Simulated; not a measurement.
# O on a Al(110) slab cut from the Fm-3m phase: a line through an energy map, part 2 of 2

How does the energy of O on a Al(110) slab cut from the Fm-3m phase (4 atoms of substrate and one adsorbate in a 1 × 1 cell) vary with position of O5 along the second surface vector, from above Al4, at position of O5 along the first surface vector, from above Al4 = 0.333?

DFT PBE, scalar-relativistic, plane waves, PAW. Earlier steps stand in the parts before.

## 8. The run at (2/6, 4/10) of the map's two axes

Input file input.yaml:

```yaml
crystal:
  lattice:
    - [2.8567582918, 0.0, 0.0]
    - [0.0, 4.0400663207, 0.0]
    - [0.0, 0.0, 19.7432786975]
  atoms:
    - { symbol: Al, position: [0.5, 0.5, 0.2026005944] }
    - { symbol: Al, position: [0.0, 0.0, 0.2749482105] }
    - { symbol: Al, position: [0.5, 0.5, 0.3495466415] }
    - { symbol: Al, position: [0.0, 0.0, 0.417523291] }
    - { symbol: O, position: [0.3333333333, 0.4, 0.4144842821] }
basis:
  ecutwfc: 420
kpoints:
  mp_grid: { grid: [9, 7, 1] }
hamiltonian:
  xc: pbe
  pseudopotentials: { kind: paw, paw: { folder: soft_1 } }
scf:
  occupations: { method: gaussian, width: 0.1 }
output:
  forces: true
  eigenvalues: true
relax:
  adjacent_minimum: "off"
  f_tol: 0.025
  max_steps: 16
  constraints: [{ sites: [0, 1, 2, 3] }, { sites: [4], fix: xy }]
efield:
  axis: 3
  dipole_correction: true
  ramp_width: 0.04
```

The run is started by

```sh
> dft run input.yaml --threads 1 --pin off --max-ram 3072MiB --backend cpu --events-out ev --progress --plain --runs-dir out
```

The program printed, shortened:

```text
[...]
relax step   6: F+E_penalty+E_count = -2716.41307533 eV  Δ(F+E_penalty+E_count) = -5.701e-7 eV  max|allowed force component| = 2.164e-2 eV/Å  Δτ_max = 0.0000 Å  (2 SCF iters, accepted)
SCF converged after 2 iterations
Free energy (F): -2716.413075 eV
[...]
E sigma→0 (E₀):  -2716.407940 eV
Entropy (-TS):   -0.010270 eV (-2.054 meV/atom)
Fermi energy:    -0.221393 eV
Dipole field:    D = -0.012185 V/Å  (p = -0.015344 e·Å, saw-weighted, corrected)
Work function:   Φ+ = 4.2519 eV   Φ− = 4.0113 eV
Levels:          The Fermi level and band energies are counted from a zero that moves with the ramp; work functions are not
[...]
--- Forces (eV/Å), atoms counted from 1 ---
  atom   1  Al     0.04737476     0.04501122     0.12799603
  atom   2  Al    -0.11993123     0.02825326    -0.02448922
  atom   3  Al    -0.07200261     0.47408001    -0.56438196
  atom   4  Al     0.38763580     0.86454167     0.43919597
  atom   5  O     -0.24310233    -1.41184501     0.02164442
[...]
--- Band table (eV; the first three rows and the last of 32) ---
  k-point 0: bands = ["-19.6802", "-10.1849", "-7.4295", "-6.0233", "-4.9445", "-3.8348", "-3.1113", "-1.7421", "-0.7278", "-0.3689", "1.2864", "2.3547", "3.0789", "3.5675"]
[...]
--- Relaxed structure (6 steps of the walk, 6 accepted, 0 SCFs on fresh bases) ---
  F+E_penalty+E_count = -2716.41307533 eV   max|allowed force component| = 2.164e-2 eV/Å
  atoms:
    - { symbol: Al, position: [0.5, 0.5, 0.2026005944] }
    - { symbol: Al, position: [0.0, 0.0, 0.2749482105] }
    - { symbol: Al, position: [0.5, 0.5, 0.3495466415] }
    - { symbol: Al, position: [0.0, 0.0, 0.4175232910000001] }
    - { symbol: O, position: [0.3333333333, 0.4, 0.4343844260434328] }
```

It took 57 s on 1 thread of Arm Neoverse V2, shared host; peak memory 0.41 GiB.

The relaxation lowered the energy by 2.077 eV over 6 steps; the largest move was 0.39 Å.

Read from this run: work function 4.25 eV (top face), 4.01 eV (bottom face); dipole along +c -0.015 e·Å per cell.

## 9. Grid point (2/6, 5/10) of the map's two axes

input.yaml, as its differences from that of step 8:

```diff
@@ -10,3 +10,3 @@
     - { symbol: Al, position: [0.0, 0.0, 0.417523291] }
-    - { symbol: O, position: [0.3333333333, 0.4, 0.4144842821] }
+    - { symbol: O, position: [0.3333333333, 0.5, 0.436410432] }
 basis:
```

The run is started by

```sh
> dft run input.yaml --threads 1 --pin off --max-ram 3072MiB --backend cpu --events-out ev --progress --plain --runs-dir out
```

The program printed:

```text
Warning: RAYON_NUM_THREADS=1 ignored (pool sized by the plan → 1); use --threads N
Engine: dft, aarch64-unknown-linux-gnu
Pseudopotentials: kind: paw
Pseudopotential: Al, paw, valence charge 3, recommended cutoff 420 eV (normal), <dir>
Pseudopotential: O, paw, valence charge 6, recommended cutoff 420 eV (normal), <dir>
Functional definition: PBE
  parameter kappa = 0.804
  parameter beta = 0.06672455060314922
  exchange = pbe_x(kappa = kappa, mu = beta*pi^2/3)
  correlation = pbe_c(beta = beta)
Crystal: 5 atoms, lattice volume = 227.867 Å³
Basis set: ecut = 420 eV, 4481 PW (Γ), exchange–correlation on 40×60×270 points (8 copies of the dense FFT grid, shifted against one another)
Bands: 14, of which v1, the nominal top of the filled ones, is band 9 counted from 1 (8 counted from 0)
Symmetry: 2 space group operations
Space group: Pm (ITA 6), of the structure as read, at distance tolerance 6.1e-5 Å
k-points: 20 of 63 (time reversal used)
Non-local potential: Al, projectors of the file, l = 0: 2, l = 1: 2, l = 2: 1
Non-local potential: O, projectors of the file, l = 0: 2, l = 1: 2, l = 2: 1
PAW form: soft (Blöchl's): semilocal exchange-correlation on the pseudo side does not see the compensation charge
PAW one-centre angular grid: Al, 110 points (default); XC on 64 Gauss nodes
PAW one-centre angular grid: O, 110 points (default); XC on 64 Gauss nodes
Initial density: superposition of atomic densities (neutral atoms: chi_scale 0, normalization atom)
Initial wavefunctions: pseudopotential atomic-orbital guess
Functional: x = pbe(κ = 0.804, μ = 0.2195149727645171), c = pbe(β = 0.06672455060314922)
SCF iter   1: F=—  HF=-2718.695088 eV  |F-HF|=—  |Δ(HF+E_count)|=         —  Δρ=5.57e-2  dr2=1.42e1  ethr=3.10e-3  p=-0.000 e·Å  D=-5.56e-7 V/Å  ΔV_dip=0.00 eV  dr2_dipole=1.64e0  V_vac-E_F(+/−)=6.49/6.49 eV  ⟨swp⟩=8.8  Hψ=2252  notcnv=0
efield: sawtooth ramp at fractional position 0.7995 (placed from the atoms, in the widest stretch of the axis that holds none; the zero of the levels goes with the place), width 0.0400; the density the first Hamiltonian is built on has a dipole p = -0.000 e·Å; the dipole correction subtracts the counter field D = -5.56e-7 V/Å, which shifts the + side's vacuum level by +0.00 eV against the − side's; the planar-averaged density in the ramp window peaks in size at 4.0e-7 e/Å³
preconditioner: auto → LDOS  [metal: Δε(μ)=0.052 eV  Ē_g=7.592 eV  σ=0.100 eV  W_gap=0.28  n_scr=20 (ndim 8)  ℏωp=9.8 eV  f_vac=0.533  D(μ)=2.16/eV (n_scr^D=8)  β→1.0]
SCF iter   2: F=—  HF=-2716.225475 eV  |F-HF|=—  |Δ(HF+E_count)|=    2.47e0  Δρ=2.81e-2  dr2=2.19e0  ethr=3.10e-3  p=-0.053 e·Å  D=-4.22e-2 V/Å  ΔV_dip=0.83 eV  dr2_dipole=4.02e-1  V_vac-E_F(+/−)=4.58/3.75 eV  ⟨swp⟩=3.9  Hψ=928  notcnv=0  defer=11
SCF iter   3: F=—  HF=-2716.037687 eV  |F-HF|=—  |Δ(HF+E_count)|=   1.88e-1  Δρ=4.94e-3  dr2=1.05e-1  ethr=3.10e-3  p=-0.031 e·Å  D=-2.48e-2 V/Å  ΔV_dip=0.49 eV  dr2_dipole=1.09e-4  V_vac-E_F(+/−)=4.82/4.33 eV  ⟨swp⟩=2.5  Hψ=719  notcnv=0  defer=10
SCF iter   4: F=—  HF=-2716.024699 eV  |F-HF|=—  |Δ(HF+E_count)|=   1.30e-2  Δρ=2.33e-3  dr2=1.76e-2  ethr=5.85e-4  p=-0.039 e·Å  D=-3.09e-2 V/Å  ΔV_dip=0.61 eV  dr2_dipole=3.14e-3  V_vac-E_F(+/−)=4.60/3.99 eV  ⟨swp⟩=2.7  Hψ=535  notcnv=0  defer=10
SCF iter   5: F=—  HF=-2716.022672 eV  |F-HF|=—  |Δ(HF+E_count)|=   2.03e-3  Δρ=6.48e-4  dr2=2.39e-3  ethr=9.78e-5  p=-0.035 e·Å  D=-2.78e-2 V/Å  ΔV_dip=0.55 eV  dr2_dipole=5.27e-4  V_vac-E_F(+/−)=4.55/4.00 eV  ⟨swp⟩=2.5  Hψ=499  notcnv=0  defer=10
SCF iter   6: F=—  HF=-2716.022483 eV  |F-HF|=—  |Δ(HF+E_count)|=   1.89e-4  Δρ=8.54e-5  dr2=1.98e-5  ethr=1.33e-5  p=-0.034 e·Å  D=-2.73e-2 V/Å  ΔV_dip=0.54 eV  dr2_dipole=4.49e-7  V_vac-E_F(+/−)=4.54/4.00 eV  ⟨swp⟩=2.1  Hψ=421  notcnv=0  defer=10
SCF iter   7: F=-2716.022497 eV  HF=-2716.022496 eV  |F-HF|=9.34e-7  |Δ(HF+E_count)|=   1.29e-5  Δρ=2.17e-5  dr2=2.19e-6  ethr=8.68e-8  p=-0.034 e·Å  D=-2.73e-2 V/Å  ΔV_dip=0.54 eV  dr2_dipole=2.13e-7  V_vac-E_F(+/−)=4.54/4.00 eV  ⟨swp⟩=13.2  Hψ=2029  notcnv=0
SCF 1 converged in 7 iterations: F = -2716.022497 eV  dr2 = 2.19e-6
relax step   1: F+E_penalty+E_count = -2716.02249662 eV  Δ(F+E_penalty+E_count) = +0.000e0 eV  max|allowed force component| = 2.933e-1 eV/Å  Δτ_max = 0.0000 Å  (7 SCF iters, dr2 threshold 1.56e-5 eV, accepted)
Initial density: handed on by an earlier stage of this run
Initial wavefunctions: those handed on with the density
iter 1 solved again at ethr=1.41e-6 eV; its pass at ethr=3.10e-3 eV (dr2=2.54e-4 eV) is discarded
SCF iter   1: F=—  HF=-2716.024185 eV  |F-HF|=—  |Δ(HF+E_count)|=         —  Δρ=3.38e-4  dr2=2.51e-4  ethr=1.41e-6  p=-0.034 e·Å  D=-2.73e-2 V/Å  ΔV_dip=0.54 eV  dr2_dipole=1.09e-5  V_vac-E_F(+/−)=4.54/4.00 eV  ⟨swp⟩=2.6  Hψ=1178  notcnv=0
efield: sawtooth ramp at fractional position 0.7995 (handed on by an earlier solve), width 0.0400; the density the first Hamiltonian is built on has a dipole p = -0.034 e·Å; the dipole correction subtracts the counter field D = -2.73e-2 V/Å, which shifts the + side's vacuum level by +0.54 eV against the − side's; the planar-averaged density in the ramp window peaks in size at 8.6e-7 e/Å³
preconditioner: auto → LDOS  [metal: Δε(μ)=0.048 eV  Ē_g=6.528 eV  σ=0.100 eV  W_gap=0.26  n_scr=20 (ndim 8)  ℏωp=9.8 eV  f_vac=0.558  D(μ)=1.88/eV (n_scr^D=6)  β→1.0]
SCF iter   2: F=—  HF=-2716.024076 eV  |F-HF|=—  |Δ(HF+E_count)|=   1.09e-4  Δρ=2.12e-4  dr2=1.26e-4  ethr=1.40e-6  p=-0.033 e·Å  D=-2.61e-2 V/Å  ΔV_dip=0.52 eV  dr2_dipole=6.16e-7  V_vac-E_F(+/−)=4.51/4.00 eV  ⟨swp⟩=2.0  Hψ=450  notcnv=0
iter 3 did not close the SCF: its close was put off until two iterations running show no level that it waits for move by more than its bar (scf_convergence_deferred on its scf_iter line)
SCF iter   3: F=-2716.024045 eV  HF=-2716.024046 eV  |F-HF|=9.11e-7  |Δ(HF+E_count)|=   3.07e-5  Δρ=2.28e-5  dr2=2.12e-6  ethr=2.99e-8  p=-0.033 e·Å  D=-2.65e-2 V/Å  ΔV_dip=0.52 eV  dr2_dipole=1.67e-7  V_vac-E_F(+/−)=4.52/4.00 eV  ⟨swp⟩=7.8  Hψ=1766  notcnv=0
SCF iter   4: F=-2716.024046 eV  HF=-2716.024046 eV  |F-HF|=8.60e-8  |Δ(HF+E_count)|=   3.09e-7  Δρ=5.45e-6  dr2=1.17e-7  ethr=1.18e-8  p=-0.033 e·Å  D=-2.65e-2 V/Å  ΔV_dip=0.52 eV  dr2_dipole=6.12e-9  V_vac-E_F(+/−)=4.52/4.00 eV  ⟨swp⟩=4.5  Hψ=1209  notcnv=0
SCF 2 converged in 4 iterations: F = -2716.024046 eV  dr2 = 1.17e-7
relax step   2: F+E_penalty+E_count = -2716.02404592 eV  Δ(F+E_penalty+E_count) = -1.549e-3 eV  max|allowed force component| = 1.877e-1 eV/Å  Δτ_max = 0.0064 Å  (4 SCF iters, dr2 threshold 5.37e-6 eV, accepted)
SCF iter   1: F=—  HF=-2716.025382 eV  |F-HF|=—  |Δ(HF+E_count)|=         —  Δρ=6.09e-4  dr2=7.89e-4  ethr=4.32e-5  p=-0.033 e·Å  D=-2.65e-2 V/Å  ΔV_dip=0.52 eV  dr2_dipole=2.18e-5  V_vac-E_F(+/−)=4.52/4.00 eV  ⟨swp⟩=2.2  Hψ=783  notcnv=0  defer=2
efield: sawtooth ramp at fractional position 0.7995 (handed on by an earlier solve), width 0.0400; the density the first Hamiltonian is built on has a dipole p = -0.033 e·Å; the dipole correction subtracts the counter field D = -2.65e-2 V/Å, which shifts the + side's vacuum level by +0.52 eV against the − side's; the planar-averaged density in the ramp window peaks in size at 9.7e-7 e/Å³
preconditioner: auto → LDOS  [metal: Δε(μ)=0.048 eV  Ē_g=6.542 eV  σ=0.100 eV  W_gap=0.26  n_scr=20 (ndim 8)  ℏωp=9.8 eV  f_vac=0.558  D(μ)=1.88/eV (n_scr^D=6)  β→1.0]
SCF iter   2: F=—  HF=-2716.025196 eV  |F-HF|=—  |Δ(HF+E_count)|=   1.86e-4  Δρ=3.96e-4  dr2=4.34e-4  ethr=4.38e-6  p=-0.031 e·Å  D=-2.46e-2 V/Å  ΔV_dip=0.48 eV  dr2_dipole=2.37e-6  V_vac-E_F(+/−)=4.48/4.00 eV  ⟨swp⟩=2.0  Hψ=618  notcnv=0  defer=3
SCF iter   3: F=—  HF=-2716.025087 eV  |F-HF|=—  |Δ(HF+E_count)|=   1.09e-4  Δρ=4.23e-5  dr2=6.76e-6  ethr=2.41e-6  p=-0.032 e·Å  D=-2.53e-2 V/Å  ΔV_dip=0.50 eV  dr2_dipole=6.48e-7  V_vac-E_F(+/−)=4.50/4.00 eV  ⟨swp⟩=2.4  Hψ=450  notcnv=0  defer=3
SCF iter   4: F=-2716.025087 eV  HF=-2716.025087 eV  |F-HF|=3.48e-9  |Δ(HF+E_count)|=   3.08e-7  Δρ=8.88e-6  dr2=3.75e-7  ethr=1.22e-8  p=-0.032 e·Å  D=-2.52e-2 V/Å  ΔV_dip=0.50 eV  dr2_dipole=5.27e-8  V_vac-E_F(+/−)=4.49/4.00 eV  ⟨swp⟩=10.4  Hψ=1666  notcnv=0
SCF 3 converged in 4 iterations: F = -2716.025087 eV  dr2 = 3.75e-7
relax step   3: F+E_penalty+E_count = -2716.02508705 eV  Δ(F+E_penalty+E_count) = -1.041e-3 eV  max|allowed force component| = 5.552e-3 eV/Å  Δτ_max = 0.0113 Å  (4 SCF iters, dr2 threshold 2.20e-6 eV, accepted)
iter 1 solved again at ethr=2.06e-9 eV; its pass at ethr=3.10e-3 eV (dr2=3.71e-7 eV) is discarded
SCF iter   1: F=—  HF=-2716.025143 eV  |F-HF|=—  |Δ(HF+E_count)|=         —  Δρ=9.04e-6  dr2=3.72e-7  ethr=2.06e-9  p=-0.032 e·Å  D=-2.52e-2 V/Å  ΔV_dip=0.50 eV  dr2_dipole=4.86e-8  V_vac-E_F(+/−)=4.49/4.00 eV  ⟨swp⟩=1.0  Hψ=1040  notcnv=0
efield: sawtooth ramp at fractional position 0.7995 (handed on by an earlier solve), width 0.0400; the density the first Hamiltonian is built on has a dipole p = -0.032 e·Å; the dipole correction subtracts the counter field D = -2.52e-2 V/Å, which shifts the + side's vacuum level by +0.50 eV against the − side's; the planar-averaged density in the ramp window peaks in size at 1.0e-6 e/Å³
preconditioner: auto → LDOS  [metal: Δε(μ)=0.050 eV  Ē_g=6.539 eV  σ=0.100 eV  W_gap=0.28  n_scr=20 (ndim 8)  ℏωp=9.8 eV  f_vac=0.558  D(μ)=1.89/eV (n_scr^D=6)  β→1.0]
SCF iter   2: F=—  HF=-2716.025087 eV  |F-HF|=—  |Δ(HF+E_count)|=   5.63e-5  Δρ=3.99e-6  dr2=1.55e-7  ethr=2.06e-9  p=-0.032 e·Å  D=-2.52e-2 V/Å  ΔV_dip=0.50 eV  dr2_dipole=3.06e-8  V_vac-E_F(+/−)=4.50/4.00 eV  ⟨swp⟩=2.0  Hψ=450  notcnv=0
SCF iter   3: F=-2716.025087 eV  HF=-2716.025087 eV  |F-HF|=5.75e-9  |Δ(HF+E_count)|=   3.46e-8  Δρ=1.54e-6  dr2=1.13e-8  ethr=5.56e-10  p=-0.032 e·Å  D=-2.52e-2 V/Å  ΔV_dip=0.50 eV  dr2_dipole=3.55e-10  V_vac-E_F(+/−)=4.49/4.00 eV  ⟨swp⟩=6.7  Hψ=1207  notcnv=0
SCF 4 converged in 3 iterations: F = -2716.025087 eV  dr2 = 1.13e-8
relax step   4: F+E_penalty+E_count = -2716.02508728 eV  Δ(F+E_penalty+E_count) = -2.305e-7 eV  max|allowed force component| = 5.419e-3 eV/Å  Δτ_max = 0.0000 Å  (3 SCF iters, accepted)
SCF converged after 3 iterations
Free energy (F): -2716.025087 eV
Harris-Foulkes:  -2716.025087 eV  (|F-HF|=5.75e-9)
Internal energy: -2716.015628 eV  (E = F + TS)
E sigma→0 (E₀):  -2716.020357 eV
Entropy (-TS):   -0.009460 eV (-1.892 meV/atom)
Fermi energy:    -0.295584 eV
Dipole field:    D = -0.025263 V/Å  (p = -0.031813 e·Å, saw-weighted, corrected)
Work function:   Φ+ = 4.4951 eV   Φ− = 3.9963 eV
Levels:          The Fermi level and band energies are counted from a zero that moves with the ramp; work functions are not
--- Per-component energies (eV) ---
  E_band       = -110.461527
  E_kinetic    = 253.586971
  E_local      = -4405.065074  (includes V_loc(G=0)·N_el)
  E_nonlocal   = 91.997255
  E_hartree    = 2104.395142
  E_xc         = -219.478654
  E_vxc        = -204.121991  (∫ρ·V_xc dr)
  E_paw        = -2039.154329  (= ΣΔE_a)
  E_vpaw       = -55.948253  (= ΣTr[D̂ρ^β])
  E_aug_tail   = 0.000731  (compensation charges beyond the density's cutoff)
  E_efield     = 0.000402  (sawtooth field / dipole correction)
  E_vefield    = 0.297990  (∫n·V_field dr)
  E_ewald      = 1497.701930
  E_smearing   = -0.009460  (= −TS)
  E_closure    = -0.000000  (closes the sum)
  Σ components = -2716.025087   (vs F -2716.025087, Δ=0.00e0)
--- Forces (eV/Å), atoms counted from 1 ---
  atom   1  Al     0.07415386     0.00000000     0.12655490
  atom   2  Al    -0.13602801     0.00000000     0.11423606
  atom   3  Al     0.05000663     0.00000000    -0.95383834
  atom   4  Al     0.88845223     0.00000000     0.70765395
  atom   5  O     -0.87656740     0.00000000     0.00541937
  max |Σ_I F_I| component: 2.59e-5 eV/Å
--- Band table (eV; the first three rows and the last of 20) ---
  k-point 0: bands = ["-19.3913", "-10.2769", "-7.5077", "-5.8321", "-4.8886", "-3.9562", "-2.7766", "-1.8965", "-0.8792", "-0.4346", "1.1921", "2.1917", "2.9969", "3.5877"]
  k-point 1: bands = ["-19.3724", "-10.1205", "-7.5333", "-6.3549", "-4.6565", "-3.4820", "-3.2854", "-2.7402", "-0.9467", "0.1496", "1.4035", "2.3619", "3.4651", "3.9996"]
  k-point 2: bands = ["-19.3292", "-9.6813", "-7.8550", "-6.5251", "-5.3918", "-4.1527", "-2.7446", "-2.5392", "-1.5427", "0.0744", "1.8240", "3.0103", "4.0655", "4.4859"]
  k-point 19: bands = ["-18.7918", "-6.5114", "-6.2269", "-5.2116", "-4.4961", "-3.7623", "-3.1529", "-2.2831", "-1.4321", "-0.9177", "0.0758", "0.8171", "1.7910", "2.9735"]
--- Relaxed structure (4 steps of the walk, 4 accepted, 0 SCFs on fresh bases) ---
  F+E_penalty+E_count = -2716.02508728 eV   max|allowed force component| = 5.419e-3 eV/Å
  atoms:
    - { symbol: Al, position: [0.5, 0.5, 0.2026005944] }
    - { symbol: Al, position: [0.0, 0.0, 0.2749482105] }
    - { symbol: Al, position: [0.5, 0.5, 0.3495466415] }
    - { symbol: Al, position: [0.0, 0.0, 0.4175232910000001] }
    - { symbol: O, position: [0.3333333333, 0.5, 0.4355114578942573] }
```

Wall time 22 s (1 thread of Arm Neoverse V2, shared host); peak memory 0.38 GiB.

The steps of the relaxation:

```csv
step,energy from step 1 (eV/cell),largest force component (eV/Å)
1,0.0000,0.2933
2,-0.0015,0.1877
3,-0.0026,0.0056
4,-0.0026,0.0054
```

Step 1 is the start.

This gives work function 4.50 eV (top face), 4.00 eV (bottom face); dipole along +c -0.032 e·Å per cell.

## 10. Variant: structure, spin_polarized true

input.yaml, as its differences from that of step 9:

```diff
@@ -10,3 +10,3 @@
     - { symbol: Al, position: [0.0, 0.0, 0.417523291] }
-    - { symbol: O, position: [0.3333333333, 0.5, 0.436410432] }
+    - { symbol: O, position: [0.3333333333, 0.5, 0.4355114579] }
 basis:
@@ -23,7 +23,2 @@
   eigenvalues: true
-relax:
-  adjacent_minimum: "off"
-  f_tol: 0.025
-  max_steps: 16
-  constraints: [{ sites: [0, 1, 2, 3] }, { sites: [4], fix: xy }]
 efield:
@@ -32 +27,3 @@
   ramp_width: 0.04
+magnetization:
+  spin_polarized: true
```

The run is started by

```sh
> dft run input.yaml --threads 1 --pin off --max-ram 3072MiB --backend cpu --events-out ev --progress --plain --runs-dir out
```

The program printed, shortened:

```text
Warning: RAYON_NUM_THREADS=1 ignored (pool sized by the plan → 1); use --threads N
[...]
Pseudopotentials: kind: paw
Pseudopotential: Al, paw, valence charge 3, recommended cutoff 420 eV (normal), <dir>
Pseudopotential: O, paw, valence charge 6, recommended cutoff 420 eV (normal), <dir>
Functional definition: PBE
[...]
Crystal: 5 atoms, lattice volume = 227.867 Å³
Basis set: ecut = 420 eV, 4481 PW (Γ), exchange–correlation on 40×60×270 points (8 copies of the dense FFT grid, shifted against one another)
Bands: 14, of which v1, the nominal top of the filled ones, is band 9 counted from 1 (8 counted from 0)
Symmetry: 2 space group operations
Space group: Pm (ITA 6), of the structure as read, at distance tolerance 6.1e-5 Å
k-points: 20 of 63 (time reversal used)
[...]
Free energy (F): -2716.025087 eV
[...]
E sigma→0 (E₀):  -2716.020358 eV
Entropy (-TS):   -0.009459 eV (-1.892 meV/atom)
Fermi energy:    -0.295415 eV
Dipole field:    D = -0.025175 V/Å  (p = -0.031702 e·Å, saw-weighted, corrected)
Work function:   Φ+ = 4.4943 eV   Φ− = 3.9972 eV
Levels:          The Fermi level and band energies are counted from a zero that moves with the ramp; work functions are not
[...]
--- Forces (eV/Å), atoms counted from 1 ---
  atom   1  Al     0.07415498     0.00000000     0.12653145
  atom   2  Al    -0.13603860     0.00000000     0.11424060
  atom   3  Al     0.04999651     0.00000000    -0.95377130
  atom   4  Al     0.88844070     0.00000000     0.70764084
  atom   5  O     -0.87656194     0.00000000     0.00531614
[...]
--- Band table (eV; the first three rows and the last of 40) ---
  k-point 0 ↑: bands = ["-19.3912", "-10.2767", "-7.5076", "-5.8319", "-4.8885", "-3.9560", "-2.7764", "-1.8963", "-0.8790", "-0.4344", "1.1923", "2.1918", "2.9970", "3.5876"]
[...]
```

Wall time 11 s (1 thread of Arm Neoverse V2, shared host); peak memory 0.41 GiB.

| run | ending | energy change | gap (eV) | force (eV/Å) | cycles | time |
| --- | --- | --- | --- | --- | --- | --- |
| step 9 | converged | 0 | 0.00 | 1.14 | - | 22 s |
| variant | converged | 0.0 meV/atom | 0.00 | 1.14 | 16 | 11 s |

With the changed spin polarisation the energy stays within 0.5 meV/atom: no moment was seeded, so none could form, and both runs end non-magnetic.

## 11. Results

What follows sums up all 2 parts.

| position of O5 along the second surface vector, from above Al4 | step | energy (eV) | slope (eV per unit fraction) | height above the surface (Å) | work function of the top face (eV) | dipole moment (e·Å) |
| --- | --- | --- | --- | --- | --- | --- |
| 0.0 | 3 | 0.82 | 0.0 | 1.29 | 8.67 | −0.29 |
| 0.1 | 4 | 0.74 | −1.5 | 1.23 | 8.32 | −0.27 |
| 0.2 | 5 | 0.49 | −3.6 | 1.01 | 7.11 | −0.20 |
| 0.3 | 7 | 0.00 | −6.1 | 0.54 | 4.60 | −0.03 |
| 0.4 | 8 | 0.006 | 5.7 | 0.33 | 4.25 | −0.02 |
| 0.5 | 9 | 0.39 | 0.0 | 0.36 | 4.50 | −0.03 |
| 0.6 | – | 0.006 | −5.7 | 0.33 | 4.25 | −0.02 |
| 0.7 | – | 0.00 | 6.1 | 0.54 | 4.60 | −0.03 |
| 0.8 | – | 0.49 | 3.6 | 1.01 | 7.11 | −0.20 |
| 0.9 | – | 0.74 | 1.5 | 1.23 | 8.32 | −0.27 |

Energies count from the lowest point of the line. Rows without a step come from runs not printed here or follow by symmetry. Slopes come from the forces (and the stress, where the cell changes), not from differences of energies.

```
                                                                                          run       outcome
step 6, run with an altered structure, spin_polarized true, ecutwfc left out (against step 5)  0.0 meV/atom
                 step 10, run with an altered structure, spin_polarized true (against step 9)  0.0 meV/atom
```

Of the points computed the energy is lowest at 0.3. The line crosses 2 dips, all of one depth. The highest point computed, at 0.0, lies 0.82 eV above the lowest. This is one cut through a surface in two coordinates; the map's lowest point lies off it. Spin polarisation is off in the runs that give these values; a magnetic solution could lie lower.
